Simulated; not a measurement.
# BrGaH4N2: one molecule under many settings, part 2 of 2

Gaussian basis; the settings change from run to run. Earlier steps stand in the parts before.

## (6) r2SCAN/6-31G

Options: unrestricted orbitals, rVV10 dispersion.

Input file in.yaml:

```yaml
crystal:
  periodic: [false, false, false]
  atoms:
    - {symbol: N, position_ang: [-1.060877, 0.687679, -1.060816]}
    - {symbol: Ga, position_ang: [-0.261342, -0.267308, 0.250462]}
    - {symbol: N, position_ang: [1.505564, -0.232907, 0.634548]}
    - {symbol: Br, position_ang: [-1.591050, -1.627313, 1.524894]}
    - {symbol: H, position_ang: [-0.612404, 1.482159, -1.485340]}
    - {symbol: H, position_ang: [-2.063134, 0.775120, -1.074546]}
    - {symbol: H, position_ang: [2.182317, 0.123574, -0.019261]}
    - {symbol: H, position_ang: [1.900926, -0.941004, 1.230059]}
basis:
  gaussian: {orbitals: 6-31G}
magnetization: {spin_polarized: true, initial_magnetization: 0}
hamiltonian: {xc: {name: r2SCAN}, dispersion: rvv10}
output: {forces: true}
```

Launch:

```
$ dft run in.yaml --threads 4 --pin off --events-out ev --progress --plain --max-ram 10444MiB
```

The program printed (excerpt; [...] marks lines left out):

```text
Functional definition: r2SCAN+rVV10
  name "r2SCAN+rVV10"
  cite "Furness, Kaplan, Ning, Perdew & Sun, J. Phys. Chem. Lett. 11, 8208 (2020) doi:10.1021/acs.jpclett.0c02405"
  cite "Furness, Kaplan, Ning, Perdew & Sun, J. Phys. Chem. Lett. 11, 9248 (2020) doi:10.1021/acs.jpclett.0c03077"
  cite "Vydrov & Van Voorhis, J. Chem. Phys. 133, 244103 (2010) doi:10.1063/1.3521275"
  cite "Sabatini, Gorni & de Gironcoli, Phys. Rev. B 87, 041108(R) (2013) doi:10.1103/PhysRevB.87.041108"
  cite "Ning et al., Phys. Rev. B 106, 075422 (2022) doi:10.1103/PhysRevB.106.075422"
  parent "r2scan"
[...]
913 factors; integrals over basis functions are off by at most 3.8e-4 eV
[...]
mean field -125445.79875103 eV, -4610.0480738841 hartree, gradient 2.0e-5 eV, S^2 0.000000; 0 other end points of the search recorded, 0 dependent functions left out
[...]
reference -125445.79876910 eV, -4610.0480745480 hartree; 42, 42 occupied and 42, 42 virtual orbitals, 913 factors
Total energy: -125445.79876910 eV, -4610.0480745480 hartree
Atom 0 at    -1.060877     0.687679    -1.060816 Å, force     0.196099     0.023096     0.711563 eV/Å
Atom 1 at    -0.261342    -0.267308     0.250462 Å, force     0.504354     0.515757    -0.483417 eV/Å
Atom 2 at     1.505564    -0.232907     0.634548 Å, force    -0.507906    -0.341802    -0.412465 eV/Å
Atom 3 at    -1.591050    -1.627313     1.524894 Å, force    -0.380839    -0.389525     0.365012 eV/Å
Atom 4 at    -0.612404     1.482159    -1.485340 Å, force     0.214970     0.107478    -0.280625 eV/Å
Atom 5 at    -2.063134     0.775120    -1.074546 Å, force    -0.314277    -0.154745    -0.164757 eV/Å
Atom 6 at     2.182317     0.123574    -0.019261 Å, force     0.185618     0.302188    -0.103422 eV/Å
Atom 7 at     1.900926    -0.941004     1.230059 Å, force     0.101981    -0.062447     0.368112 eV/Å
Dipole moment:     0.401279     0.410473    -0.384495 e Å
```

Run time: 5 s. Hardware: 4 threads of Arm Neoverse V1, shared host.

Largest force 0.868 eV/Å, dipole 3.32 D, ⟨S²⟩ 0.000.

## (7) B3LYP/6-31G

Options: charge +1, multiplicity 2, restricted open-shell orbitals, a point charge of 1.00 e beside it, D3(BJ) with three-body dispersion, relativity set to scalar, the search for lower states set to light.

in.yaml, as its differences from that of step 6:

```diff
@@ -12,5 +12,7 @@
 basis:
-  gaussian: {orbitals: 6-31G}
-magnetization: {spin_polarized: true, initial_magnetization: 0}
-hamiltonian: {xc: {name: r2SCAN}, dispersion: rvv10}
+  gaussian: {orbitals: 6-31G, point_charges: [{charge: 1.00, position_ang: [6.112, 0.374, -0.716]}]}
+total_charge: 1
+magnetization: {spin_polarized: false, initial_magnetization: 1}
+hamiltonian: {xc: {name: B3LYP}, dispersion: d3bjatm, pseudopotentials: {relativity: scalar}}
+scf: {lower_state_search: light}
 output: {forces: true}
```

The command is unchanged.

The program printed (excerpt; [...] marks lines left out):

```text
Functional definition: B3LYP
  name "B3LYP"
  cite "Stephens, Devlin, Chabalowski & Frisch, J. Phys. Chem. 98, 11623 (1994) doi:10.1021/j100096a001"
  cite "Becke, Phys. Rev. A 38, 3098 (1988) doi:10.1103/PhysRevA.38.3098"
  cite "Lee, Yang & Parr, Phys. Rev. B 37, 785 (1988) doi:10.1103/PhysRevB.37.785"
  cite "Vosko, Wilk & Nusair, Can. J. Phys. 58, 1200 (1980) doi:10.1139/p80-159"
[...]
918 factors; integrals over basis functions are off by at most 2.8e-4 eV
[...]
mean field -126540.15130288 eV, -4650.2647883855 hartree, gradient 6.0e-6 eV, S^2 0.750000; 6 other end points of the search recorded, 0 dependent functions left out
[...]
reference -126540.15155633 eV, -4650.2647976998 hartree; 42, 41 occupied and 42, 43 virtual orbitals, 918 factors
Total energy: -126540.43745540 eV, -4650.2753042967 hartree
Relativity: scalar
Atom 0 at    -1.060877     0.687679    -1.060816 Å, force     0.059227     0.800740     0.347507 eV/Å
Atom 1 at    -0.261342    -0.267308     0.250462 Å, force     0.374566    -1.136853     1.218923 eV/Å
Atom 2 at     1.505564    -0.232907     0.634548 Å, force    -0.203158    -0.236300    -1.011776 eV/Å
Atom 3 at    -1.591050    -1.627313     1.524894 Å, force    -0.219881     0.000095     0.037216 eV/Å
Atom 4 at    -0.612404     1.482159    -1.485340 Å, force     0.277132     0.471280    -0.677500 eV/Å
Atom 5 at    -2.063134     0.775120    -1.074546 Å, force    -0.860113    -0.249439    -0.431838 eV/Å
Atom 6 at     2.182317     0.123574    -0.019261 Å, force     0.182220     0.436374    -0.094926 eV/Å
Atom 7 at     1.900926    -0.941004     1.230059 Å, force     0.007975    -0.119369     0.655361 eV/Å
Dipole moment:     0.304741     0.880332    -0.953227 e Å
```

Run time: 12 s. Hardware: 4 threads of Arm Neoverse V1, shared host; peak memory 0.36 GiB.

Largest force 1.708 eV/Å.

## (8) revPBE0/def2-SVPD

Set apart from the defaults: a point charge of 2.00 e beside it, relativity set to none, high accuracy.

in.yaml, as its differences from that of step 7:

```diff
@@ -12,7 +12,5 @@
 basis:
-  gaussian: {orbitals: 6-31G, point_charges: [{charge: 1.00, position_ang: [6.112, 0.374, -0.716]}]}
-total_charge: 1
-magnetization: {spin_polarized: false, initial_magnetization: 1}
-hamiltonian: {xc: {name: B3LYP}, dispersion: d3bjatm, pseudopotentials: {relativity: scalar}}
-scf: {lower_state_search: light}
+  gaussian: {orbitals: def2-SVPD, point_charges: [{charge: 2.00, position_ang: [5.744, -0.573, 0.323]}]}
+hamiltonian: {xc: {name: revPBE0}, pseudopotentials: {relativity: none}}
+accuracy: high
 output: {forces: true}
```

Launched as before.

The program printed (excerpt; [...] marks lines left out):

```text
Functional definition: revPBE0
  name "revPBE0"
  cite "Zhang & Yang, Phys. Rev. Lett. 80, 890 (1998) doi:10.1103/PhysRevLett.80.890"
  cite "Adamo & Barone, J. Chem. Phys. 110, 6158 (1999) doi:10.1063/1.478522"
  cite "Perdew, Burke & Ernzerhof, Phys. Rev. Lett. 77, 3865 (1996) doi:10.1103/PhysRevLett.77.3865"
[...]
2972 factors; integrals over basis functions are off by at most 4.6e-9 eV
[...]
mean field -125445.47704983 eV, -4610.0362515830 hartree, gradient 2.7e-8 eV, S^2 0.000000; 0 other end points of the search recorded, 0 dependent functions left out
[...]
reference -125445.47705417 eV, -4610.0362517425 hartree; 42, 42 occupied and 109, 109 virtual orbitals, 2972 factors
Total energy: -125445.47705417 eV, -4610.0362517425 hartree
Atom 0 at    -1.060877     0.687679    -1.060816 Å, force     0.618262    -0.094769     0.258722 eV/Å
Atom 1 at    -0.261342    -0.267308     0.250462 Å, force    -1.797047    -0.068034    -0.111113 eV/Å
Atom 2 at     1.505564    -0.232907     0.634548 Å, force     1.368778    -0.042471     0.144075 eV/Å
Atom 3 at    -1.591050    -1.627313     1.524894 Å, force     0.275882     0.017909    -0.019257 eV/Å
Atom 4 at    -0.612404     1.482159    -1.485340 Å, force     0.005895     0.211339    -0.225482 eV/Å
Atom 5 at    -2.063134     0.775120    -1.074546 Å, force    -0.310561    -0.032017    -0.049507 eV/Å
Atom 6 at     2.182317     0.123574    -0.019261 Å, force     0.099779     0.269561    -0.359466 eV/Å
Atom 7 at     1.900926    -0.941004     1.230059 Å, force    -0.092816    -0.274054     0.312126 eV/Å
Dipole moment:    -0.352752     0.286816    -0.272477 e Å
```

Wall time 9 s (4 threads of Arm Neoverse V1, shared host); peak memory 0.83 GiB.

Largest force 1.802 eV/Å, dipole 2.55 D.

## (9) BLYP/def2-mTZVPP

This run has atoms shaken by 0.15 Å, a grid of angular degree 47, high accuracy.

Input file in.yaml:

```yaml
crystal:
  periodic: [false, false, false]
  atoms:
    - {symbol: N, position_ang: [-1.268237, 0.784247, -1.214276]}
    - {symbol: Ga, position_ang: [-0.029450, -0.331395, 0.358119]}
    - {symbol: N, position_ang: [1.468647, -0.179752, 0.467180]}
    - {symbol: Br, position_ang: [-1.507154, -1.688531, 1.627596]}
    - {symbol: H, position_ang: [-0.732186, 1.532619, -1.681100]}
    - {symbol: H, position_ang: [-2.407696, 0.732944, -1.129063]}
    - {symbol: H, position_ang: [2.314051, 0.292748, -0.096080]}
    - {symbol: H, position_ang: [1.990008, -0.953301, 1.030541]}
basis:
  gaussian: {orbitals: def2-mTZVPP, final_grid: {core_spheres: 20, valence_spheres: 16, degree: 47}}
hamiltonian: {xc: {name: BLYP}}
accuracy: high
output: {forces: true}
```

The command is unchanged.

The program printed (excerpt; [...] marks lines left out):

```text
Functional definition: BLYP
  name "BLYP"
  cite "Becke, Phys. Rev. A 38, 3098 (1988) doi:10.1103/PhysRevA.38.3098"
  cite "Lee, Yang & Parr, Phys. Rev. B 37, 785 (1988) doi:10.1103/PhysRevB.37.785"
[...]
2670 factors; integrals over basis functions are off by at most 1.1e-8 eV
[...]
mean field -125471.14663125 eV, -4610.9795913007 hartree, gradient 5.7e-8 eV, S^2 0.000000; 0 other end points of the search recorded, 0 dependent functions left out
[...]
reference -125471.14668385 eV, -4610.9795932336 hartree; 42, 42 occupied and 98, 98 virtual orbitals, 2670 factors
Total energy: -125471.14668385 eV, -4610.9795932336 hartree
Atom 0 at    -1.268237     0.784247    -1.214276 Å, force    -0.874751    -2.344245     2.140556 eV/Å
Atom 1 at    -0.029450    -0.331395     0.358119 Å, force   -18.042242     0.377155    -3.488901 eV/Å
Atom 2 at     1.468647    -0.179752     0.467180 Å, force    19.499763     0.479776     1.070397 eV/Å
Atom 3 at    -1.507154    -1.688531     1.627596 Å, force     0.393906     0.142815    -0.143064 eV/Å
Atom 4 at    -0.732186     1.532619    -1.681100 Å, force    -1.145331    -0.067032     0.320712 eV/Å
Atom 5 at    -2.407696     0.732944    -1.129063 Å, force     3.918285     0.824962    -0.350602 eV/Å
Atom 6 at     2.314051     0.292748    -0.096080 Å, force    -2.784487    -1.040401     1.370157 eV/Å
Atom 7 at     1.990008    -0.953301     1.030541 Å, force    -0.965142     1.626969    -0.919256 eV/Å
Dipole moment:     0.838132     0.133372    -0.017922 e Å
```

Wall time 4.8 s (4 threads of Arm Neoverse V1, shared host); peak memory 0.43 GiB.

Largest force 19.535 eV/Å, dipole 4.08 D.

## (10) RPA/aug-cc-pVTZ

Set apart from the defaults: density fitting with def2-universal-jkfit.

Input file in.yaml:

```yaml
crystal:
  periodic: [false, false, false]
  atoms:
    - {symbol: N, position_ang: [-1.060877, 0.687679, -1.060816]}
    - {symbol: Ga, position_ang: [-0.261342, -0.267308, 0.250462]}
    - {symbol: N, position_ang: [1.505564, -0.232907, 0.634548]}
    - {symbol: Br, position_ang: [-1.591050, -1.627313, 1.524894]}
    - {symbol: H, position_ang: [-0.612404, 1.482159, -1.485340]}
    - {symbol: H, position_ang: [-2.063134, 0.775120, -1.074546]}
    - {symbol: H, position_ang: [2.182317, 0.123574, -0.019261]}
    - {symbol: H, position_ang: [1.900926, -0.941004, 1.230059]}
basis:
  gaussian: {orbitals: aug-cc-pVTZ, fitting: {mean_field: def2-universal-jkfit}}
hamiltonian: {xc: {name: HF}}
correlation: {method: rpa}
```

Launched as before.

The program printed:

```text
Functional definition: HF
  name "HF"
  cite "Fock, Z. Phys. 61, 126 (1930) doi:10.1007/BF01340294"
  parent pbe
  exchange = exact_x
  correlation = 0
758 factors; integrals over basis functions are off by at most 8.7e-1 eV
mean field evaluation 1: about -125361.5278 eV, gradient 5.1e1 eV
mean field evaluation 2: about -125364.8182 eV, gradient 3.1e1 eV
mean field evaluation 4: about -125366.6713 eV, gradient 7.9e-1 eV
mean field -125366.67300600 eV, -4607.1402563875 hartree, gradient 1.1e-6 eV, S^2 0.000000; 0 other end points of the search recorded, 0 dependent functions left out
20 core orbitals not correlated: weight in the atoms' cores, before any rotation towards them, 1.000 or more for the frozen orbitals, at most 0.000 for the correlated occupied ones
reference -125366.67300600 eV, -4607.1402563875 hartree; 22, 22 occupied and 260, 260 virtual orbitals, 758 factors
Total energy: -125392.78582949 eV, -4608.0998849507 hartree
```

It took 4 s on 4 threads of Arm Neoverse V1, shared host; peak memory 0.62 GiB.

## (11) All runs side by side

```csv
level,charge,multiplicity,geometry,functions,energy (eV),time
r2SCAN0/aug-pcseg-2,-1,2,"scaled, point charge",302,-125470.651,53 s
PBE0/def2-TZVPD,1,2,scaled,221,-125439.710,92 s
HSE06/def2-TZVPP,0,1,relaxed,214,-125455.490,17 s
B2PLYP/x2c-TZVPPall,1,2,shaken,214,-126831.894,41 s
r2SCAN/6-31G,0,1,relaxed,84,-125445.799,5 s
B3LYP/6-31G,1,2,"relaxed, point charge",84,-126540.437,12 s
revPBE0/def2-SVPD,0,1,"relaxed, point charge",151,-125445.477,9 s
BLYP/def2-mTZVPP,0,1,shaken,140,-125471.147,4.8 s
RPA/aug-cc-pVTZ,0,1,relaxed,302,-125392.786,4 s
```

## (12) Summary of results

This closing draws on all 2 parts.

| quantity | value |
| --- | --- |
| runs | 9 |
| quickest | RPA/aug-cc-pVTZ, 4 s |
| slowest | PBE0/def2-TZVPD, 92 s |
| spread of total energies, same state and geometry | 62.7 eV |
| dipole, same state and geometry | 2.62 to 3.32 D |

Run time spans a factor of 23, from RPA/aug-cc-pVTZ to PBE0/def2-TZVPD. The jobs differ in tasks and options as well as level. Total energies at one charge and spin differ by 63 eV between levels, so only differences within one level mean anything. At the PBE0-D4/def2-TZVP geometry and in the same state, runs without warnings or point charges leave forces up to 0.87 eV/Å (r2SCAN/6-31G), against 19.5 eV/Å where the atoms were moved.
